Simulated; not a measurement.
**SnH− (triplet): correlated methods under varied settings at distance Sn1–H2 = 1.474 Å**

What do other methods and options give for SnH− (triplet) at this geometry, and how long do they take?

Method: the settings change from run to run; program: unnamed code, Gaussian basis.

26 further runs of the same task are left out: 20 that didn't finish, 6 set aside as unsound or not needed.

### Step 1. What is computed

The geometry derives from a PBE0/def2-TZVPD stationary point (not a proven minimum). One bond is set to the value named and the two fragments are kept rigid. No spin-orbit coupling is included. Elements past krypton take def2 core potentials.

2 atoms, charge -1, spin multiplicity 3.

Atoms are counted from 1 here; the program's logs count them from 0.

Bond lengths: Sn1–H2 1.474 Å.

### Step 2. CISD/def2-SVPD

in.yaml reads:

```yaml
crystal:
  periodic: [false, false, false]
  atoms:
    - {symbol: Sn, position_ang: [0.000000, 0.000000, 0.000000]}
    - {symbol: H, position_ang: [0.000000, 0.000000, 1.474000]}
basis:
  gaussian: {orbitals: def2-SVPD, fitting: {mean_field: def2-universal-jkfit}}
total_charge: -1
magnetization: {spin_polarized: false, initial_magnetization: 2}
correlation: {active_space: {ras: {orbitals: [2, 2, 27], electrons: 6, max_holes: 2, max_particles: 2}, fixed_orbitals: true}}
```

Command:

```
$ dft run in.yaml --threads 1 --pin off --events-out ev --progress --plain --max-ram 2393MiB
```

The program printed:

```text
Functional definition: HF
  name "HF"
  cite "Fock, Z. Phys. 61, 126 (1930) doi:10.1007/BF01340294"
  parent pbe
  exchange = exact_x
  correlation = 0
236 factors; integrals over basis functions are off by at most 2.6e-1 eV
mean field evaluation 1: about -5819.5952 eV, gradient 1.0e1 eV
mean field evaluation 2: about -5820.0865 eV, gradient 4.0e0 eV
mean field evaluation 4: about -5820.1358 eV, gradient 2.0e-1 eV
mean field -5820.13628950 eV, -213.8860636089 hartree, gradient 1.3e-6 eV, S^2 2.000000; 0 other end points of the search recorded, 0 dependent functions left out
reference -5820.13628950 eV, -213.8860636089 hartree; 13, 11 occupied and 27, 29 virtual orbitals, 236 factors
state -5822.45794011 eV, -213.9713826952 hartree
Total energy: -5822.45794011 eV, -213.9713826952 hartree
```

Run time: 2.4 s. Hardware: 1 thread of AMD EPYC, shared host.

From the report: 7,600 determinants.

### Step 3. CASSCF(2,3)/def2-SVPD

in.yaml reads:

```yaml
crystal:
  periodic: [false, false, false]
  atoms:
    - {symbol: Sn, position_ang: [0.000000, 0.000000, 0.000000]}
    - {symbol: H, position_ang: [0.000000, 0.000000, 1.474000]}
basis:
  gaussian: {orbitals: def2-SVPD}
total_charge: -1
magnetization: {spin_polarized: false, initial_magnetization: 2}
correlation: {active_space: {window: {electrons: 2, orbitals: 3}}}
```

The command is unchanged.

The program printed:

```text
Functional definition: HF
  name "HF"
  cite "Fock, Z. Phys. 61, 126 (1930) doi:10.1007/BF01340294"
  parent pbe
  exchange = exact_x
  correlation = 0
505 factors; integrals over basis functions are off by at most 3.9e-4 eV
mean field evaluation 1: about -5819.5868 eV, gradient 1.0e1 eV
mean field evaluation 2: about -5819.5954 eV, gradient 1.0e1 eV
mean field evaluation 4: about -5820.1302 eV, gradient 8.2e-1 eV
mean field evaluation 8: about -5820.1373 eV, gradient 1.9e-1 eV
mean field -5820.13782163 eV, -213.8861199138 hartree, gradient 5.8e-6 eV, S^2 2.000000; 0 other end points of the search recorded, 0 dependent functions left out
reference -5820.13782163 eV, -213.8861199138 hartree; 13, 11 occupied and 27, 29 virtual orbitals, 505 factors
state -5820.13782163 eV, -213.8861199138 hartree
Total energy: -5820.13782163 eV, -213.8861199138 hartree
```

It took 2.3 s on 1 thread of AMD EPYC, shared host.

From the report: 9 determinants; active occupations 1.00, 1.00, 0.00. With so small a space the active step adds no correlation: the energy is the mean field's.

### Step 4. CCSD(T) on ROHF/def2-SVPD

in.yaml, as its differences from that of step 3:

```diff
@@ -9,2 +9,3 @@
 magnetization: {spin_polarized: false, initial_magnetization: 2}
-correlation: {active_space: {window: {electrons: 2, orbitals: 3}}}
+correlation: {method: ccsd_t, electrons: outside_noble_gas}
+accuracy: high
```

Same command.

The program printed, shortened:

```text
Functional definition: HF
  name "HF"
  cite "Fock, Z. Phys. 61, 126 (1930) doi:10.1007/BF01340294"
  parent pbe
[...]
885 factors; integrals over basis functions are off by at most 2.3e-9 eV
[...]
mean field -5820.13784703 eV, -213.8861208474 hartree, gradient 6.4e-8 eV, S^2 2.000000; 2 other end points of the search recorded, 0 dependent functions left out
determinant -5820.13784703 eV, -213.8861208474 hartree, with singles and doubles -5822.53732307 eV, -213.9742999651 hartree
determinant -5817.72715916 eV, -213.7975297020 hartree, with singles and doubles -5820.08192885 eV, -213.8840658920 hartree
determinant -5817.14934403 eV, -213.7762953877 hartree, with singles and doubles -5819.67890500 eV, -213.8692550386 hartree
9 core orbitals not correlated: weight in the atoms' cores, before any rotation towards them, 0.994 or more for the frozen orbitals, at most 0.004 for the correlated occupied ones
reference -5820.13784703 eV, -213.8861208474 hartree; 4, 2 occupied and 27, 29 virtual orbitals, 885 factors
second order -1.85140364 eV of doubles, -0.06826267 eV of singles
cycle   1  -2.39947587 eV  change    1.6e-7 eV  update   1.4e-4
[...]
cycle  16  -2.39946847 eV  change   2.6e-10 eV  update  5.3e-10
perturbative correction -0.05671731 eV, -0.0020843227 hartree
Total energy: -5822.59403281 eV, -213.9763840099 hartree
```

It took 10 s on 1 thread of AMD EPYC, shared host.

From the report: correlation -2.4562 eV; T1 0.021; largest double amplitude 0.04.

### Step 5. CISDT/def2-SVPD

in.yaml, as its differences from that of step 4:

```diff
@@ -9,3 +9,4 @@
 magnetization: {spin_polarized: false, initial_magnetization: 2}
-correlation: {method: ccsd_t, electrons: outside_noble_gas}
-accuracy: high
+correlation: {active_space: {ras: {orbitals: [2, 2, 27], electrons: 6, max_holes: 3, max_particles: 3}, fixed_orbitals: true}}
+scf: {lower_state_search: light}
+output: {forces: true}
```

Same command.

The program printed:

```text
Functional definition: HF
  name "HF"
  cite "Fock, Z. Phys. 61, 126 (1930) doi:10.1007/BF01340294"
  parent pbe
  exchange = exact_x
  correlation = 0
505 factors; integrals over basis functions are off by at most 3.9e-4 eV
mean field evaluation 1: about -5819.5868 eV, gradient 1.0e1 eV
mean field evaluation 2: about -5819.5954 eV, gradient 1.0e1 eV
mean field evaluation 4: about -5820.1302 eV, gradient 8.2e-1 eV
mean field evaluation 8: about -5820.1373 eV, gradient 1.9e-1 eV
mean field -5820.13782163 eV, -213.8861199138 hartree, gradient 5.8e-6 eV, S^2 2.000000; 0 other end points of the search recorded, 0 dependent functions left out
reference -5820.13782163 eV, -213.8861199138 hartree; 13, 11 occupied and 27, 29 virtual orbitals, 505 factors
state -5822.55642292 eV, -213.9750018718 hartree
the calculation of the forces begins
Total energy: -5822.55642292 eV, -213.9750018718 hartree
Atom 0 at     0.000000     0.000000     0.000000 Å, force     0.000000     0.000000    -6.858369 eV/Å
Atom 1 at     0.000000     0.000000     1.474000 Å, force    -0.000000    -0.000000     6.858369 eV/Å
Dipole moment:     0.000000     0.000000     0.093937 e Å
```

Run time: 13 s. Hardware: 1 thread of AMD EPYC, shared host.

From the report: 119,992 determinants.

### Step 6. MP2 on UHF/def2-SVPD

in.yaml reads:

```yaml
crystal:
  periodic: [false, false, false]
  atoms:
    - {symbol: Sn, position_ang: [0.000000, 0.000000, 0.000000]}
    - {symbol: H, position_ang: [0.000000, 0.000000, 1.474000]}
basis:
  gaussian: {orbitals: def2-SVPD}
total_charge: -1
magnetization: {spin_polarized: true, initial_magnetization: 2}
correlation: {method: mp2, electrons: all}
```

Same command.

The program printed:

```text
Functional definition: HF
  name "HF"
  cite "Fock, Z. Phys. 61, 126 (1930) doi:10.1007/BF01340294"
  parent pbe
  exchange = exact_x
  correlation = 0
505 factors; integrals over basis functions are off by at most 3.9e-4 eV
mean field evaluation 1: about -5819.6171 eV, gradient 7.7e0 eV
mean field evaluation 2: about -5819.6239 eV, gradient 7.7e0 eV
mean field evaluation 4: about -5820.2521 eV, gradient 1.1e0 eV
mean field evaluation 8: about -5820.2831 eV, gradient 2.9e-2 eV
mean field -5820.28318094 eV, -213.8914617699 hartree, gradient 3.4e-6 eV, S^2 2.028660; 0 other end points of the search recorded, 0 dependent functions left out
reference -5820.28318094 eV, -213.8914617699 hartree; 13, 11 occupied and 27, 29 virtual orbitals, 505 factors
second order -3.09207279 eV of doubles, -0.00000000 eV of singles
Total energy: -5823.37525373 eV, -214.0050933490 hartree
```

Wall time 1.8 s (1 thread of AMD EPYC, shared host).

From the report: ⟨S²⟩ of the determinant 2.029 (pure triplet: 2.00).

### Step 7. NEVPT2(4,9)/def2-SVPD

in.yaml reads:

```yaml
crystal:
  periodic: [false, false, false]
  atoms:
    - {symbol: Sn, position_ang: [0.000000, 0.000000, 0.000000]}
    - {symbol: H, position_ang: [0.000000, 0.000000, 1.474000]}
basis:
  gaussian: {orbitals: def2-SVPD}
total_charge: -1
magnetization: {spin_polarized: false, initial_magnetization: 2}
correlation: {method: sc_nevpt2, electrons: outside_noble_gas, active_space: {window: {electrons: 4, orbitals: 9}, states: [{multiplicity: 3, weights: [0.5, 1, 1]}, {multiplicity: 5, weights: [1]}], root: 0}}
```

The command is unchanged.

The program printed, shortened:

```text
Functional definition: HF
  name "HF"
  cite "Fock, Z. Phys. 61, 126 (1930) doi:10.1007/BF01340294"
  parent pbe
[...]
846 factors; integrals over basis functions are off by at most 1.2e-7 eV
[...]
mean field -5820.13784702 eV, -213.8861208469 hartree, gradient 3.0e-6 eV, S^2 2.000000; 0 other end points of the search recorded, 0 dependent functions left out
reference -5820.13784702 eV, -213.8861208469 hartree; 13, 11 occupied and 27, 29 virtual orbitals, 846 factors
state -5820.96996516 eV, -213.9167006246 hartree
state -5818.64995366 eV, -213.8314417744 hartree
state -5818.64995366 eV, -213.8314417744 hartree
state -5820.96996516 eV, -213.9167006246 hartree; corrected -5822.20755064 eV, -213.9621810520 hartree
state -5818.64995366 eV, -213.8314417744 hartree; corrected -5819.76825579 eV, -213.8725386196 hartree
state -5818.64995366 eV, -213.8314417744 hartree; corrected -5819.76825579 eV, -213.8725386196 hartree
state -5817.13906049 eV, -213.7759174744 hartree
state -5817.13906049 eV, -213.7759174744 hartree; corrected -5818.25313614 eV, -213.8168589995 hartree
Total energy: -5822.20755064 eV, -213.9621810520 hartree
```

Run time: 13 s. Hardware: 1 thread of AMD EPYC, shared host.

From the report: 328 determinants; active occupations (of the averaged states) 1.66, 0.85, 0.72, 0.72, 0.01, 0.01, 0.01, 0.01, 0.01.

### Step 8. BCCD/def2-SVPD

in.yaml reads:

```yaml
crystal:
  periodic: [false, false, false]
  atoms:
    - {symbol: Sn, position_ang: [0.000000, 0.000000, 0.000000]}
    - {symbol: H, position_ang: [0.000000, 0.000000, 1.474000]}
basis:
  gaussian: {orbitals: def2-SVPD}
total_charge: -1
magnetization: {spin_polarized: true, initial_magnetization: 2}
hamiltonian: {xc: {name: B3LYP}}
correlation: {method: bccd, electrons: outside_noble_gas}
accuracy: high
```

Launched as before.

The program printed, shortened:

```text
Functional definition: B3LYP
  name "B3LYP"
  cite "Stephens, Devlin, Chabalowski & Frisch, J. Phys. Chem. 98, 11623 (1994) doi:10.1021/j100096a001"
  cite "Becke, Phys. Rev. A 38, 3098 (1988) doi:10.1103/PhysRevA.38.3098"
  cite "Lee, Yang & Parr, Phys. Rev. B 37, 785 (1988) doi:10.1103/PhysRevB.37.785"
  cite "Vosko, Wilk & Nusair, Can. J. Phys. 58, 1200 (1980) doi:10.1139/p80-159"
[...]
885 factors; integrals over basis functions are off by at most 2.3e-9 eV
[...]
mean field -5848.50395109 eV, -214.9285559441 hartree, gradient 6.8e-8 eV, S^2 2.003634; 0 other end points of the search recorded, 0 dependent functions left out
9 core orbitals not correlated: weight in the atoms' cores, before any rotation towards them, 0.994 or more for the frozen orbitals, at most 0.004 for the correlated occupied ones
reference -5820.01312362 eV, -213.8815373463 hartree; 4, 2 occupied and 27, 29 virtual orbitals, 885 factors
second order -1.86181645 eV of doubles, -0.12018892 eV of singles
cycle   1  -2.31901327 eV  change   -3.4e-1 eV  update   4.8e-2
[...]
cycle  22  -2.43030883 eV  change   4.2e-11 eV  update  7.1e-10
Total energy: -5822.44343244 eV, -213.9708495483 hartree
```

It took 13 s on 1 thread of AMD EPYC, shared host.

From the report: ⟨S²⟩ of the determinant 2.004 (pure triplet: 2.00); correlation -2.4303 eV; largest double amplitude 0.04.

### Step 9. CASCI(2,3)/def2-mTZVP

in.yaml reads:

```yaml
crystal:
  periodic: [false, false, false]
  atoms:
    - {symbol: Sn, position_ang: [0.000000, 0.000000, 0.000000]}
    - {symbol: H, position_ang: [0.000000, 0.000000, 1.474000]}
basis:
  gaussian: {orbitals: def2-mTZVP}
total_charge: -1
magnetization: {spin_polarized: false, initial_magnetization: 2}
correlation: {active_space: {window: {electrons: 2, orbitals: 3}, fixed_orbitals: true}}
scf: {lower_state_search: full}
output: {forces: true}
```

Launched as before.

The program printed, shortened:

```text
Functional definition: HF
  name "HF"
  cite "Fock, Z. Phys. 61, 126 (1930) doi:10.1007/BF01340294"
  parent pbe
[...]
467 factors; integrals over basis functions are off by at most 2.3e-4 eV
[...]
mean field -5820.28262276 eV, -213.8914412571 hartree, gradient 2.2e-6 eV, S^2 2.000000; 4 other end points of the search recorded, 0 dependent functions left out
reference -5820.28262276 eV, -213.8914412571 hartree; 13, 11 occupied and 26, 28 virtual orbitals, 467 factors
state -5820.28262276 eV, -213.8914412571 hartree
[...]
Total energy: -5820.28262276 eV, -213.8914412571 hartree
Atom 0 at     0.000000     0.000000     0.000000 Å, force     0.000000     0.000000    -6.806821 eV/Å
Atom 1 at     0.000000     0.000000     1.474000 Å, force    -0.000000    -0.000000     6.806821 eV/Å
Dipole moment:    -0.000000     0.000000     0.120458 e Å
```

Wall time 3.7 s (1 thread of AMD EPYC, shared host).

From the report: 2 determinants; active occupations 1.00, 1.00, 0.00. With so small a space the active step adds no correlation: the energy is the mean field's.

### Step 10. MP2 on ROHF/def2-SVPD

in.yaml reads:

```yaml
crystal:
  periodic: [false, false, false]
  atoms:
    - {symbol: Sn, position_ang: [0.000000, 0.000000, 0.000000]}
    - {symbol: H, position_ang: [0.000000, 0.000000, 1.474000]}
basis:
  gaussian: {orbitals: def2-SVPD}
total_charge: -1
magnetization: {spin_polarized: false, initial_magnetization: 2}
correlation: {method: mp2, electrons: valence}
output: {forces: true}
```

Launched as before.

The program printed, shortened:

```text
Functional definition: HF
  name "HF"
  cite "Fock, Z. Phys. 61, 126 (1930) doi:10.1007/BF01340294"
  parent pbe
[...]
505 factors; integrals over basis functions are off by at most 3.9e-4 eV
[...]
mean field -5820.13782163 eV, -213.8861199138 hartree, gradient 5.8e-6 eV, S^2 2.000000; 0 other end points of the search recorded, 0 dependent functions left out
[...]
4 core orbitals not correlated: weight in the atoms' cores, before any rotation towards them, 1.000 or more for the frozen orbitals, at most 0.000 for the correlated occupied ones
reference -5820.13782163 eV, -213.8861199138 hartree; 9, 7 occupied and 27, 29 virtual orbitals, 505 factors
second order -2.67265136 eV of doubles, -0.07926833 eV of singles
[...]
Total energy: -5822.88974132 eV, -213.9872510972 hartree
Atom 0 at     0.000000     0.000000     0.000000 Å, force     0.000000     0.000000    -6.267631 eV/Å
Atom 1 at     0.000000     0.000000     1.474000 Å, force    -0.000000    -0.000000     6.267631 eV/Å
Dipole moment:     0.000000     0.000000     0.092812 e Å
```

Wall time 4.3 s (1 thread of AMD EPYC, shared host).

### Step 11. All runs side by side

Where basis and cores are those of an earlier FCI/def2-SVPD run (-5822.6112 eV), and the state is the same kind, the miss against it is given.

```
                                            level         correlated  functions  energy (eV)  from FCI (meV)   time
                                   CISD/def2-SVPD  outside noble gas         40   -5822.4579           153.3  2.4 s
                            CASSCF(2,3)/def2-SVPD                            40   -5820.1378          2473.4  2.3 s
                        CCSD(T) on ROHF/def2-SVPD  outside noble gas         40   -5822.5940            17.2   10 s
                                  CISDT/def2-SVPD  outside noble gas         40   -5822.5564            54.8   13 s
                             MP2 on UHF/def2-SVPD                all         40   -5823.3753                  1.8 s
NEVPT2(4,9)/def2-SVPD (lowest root of an average)  outside noble gas         40   -5822.2076                   13 s
               BCCD/def2-SVPD (on B3LYP orbitals)  outside noble gas         40   -5822.4434           167.8   13 s
                            CASCI(2,3)/def2-mTZVP                            39   -5820.2826                  3.7 s
                            MP2 on ROHF/def2-SVPD            valence         40   -5822.8897                  4.3 s
```

### Step 12. Outcome

| quantity | value |
| --- | --- |
| runs | 9 |
| quickest | MP2 on UHF/def2-SVPD, 1.8 s |
| slowest | CISDT/def2-SVPD, 13 s |

In words: Total energies in different bases, with other cores or another treatment of relativity can't be set against each other. CISDT/def2-SVPD took 7 times as long as MP2 on UHF/def2-SVPD; the jobs differ in more than the method. Among the correlated runs with a miss given, it spans +17 to +168 meV. Hartree-Fock, CASSCF and CASCI lack dynamic correlation by design. Cores frozen from Kohn-Sham orbitals shift the total energy.
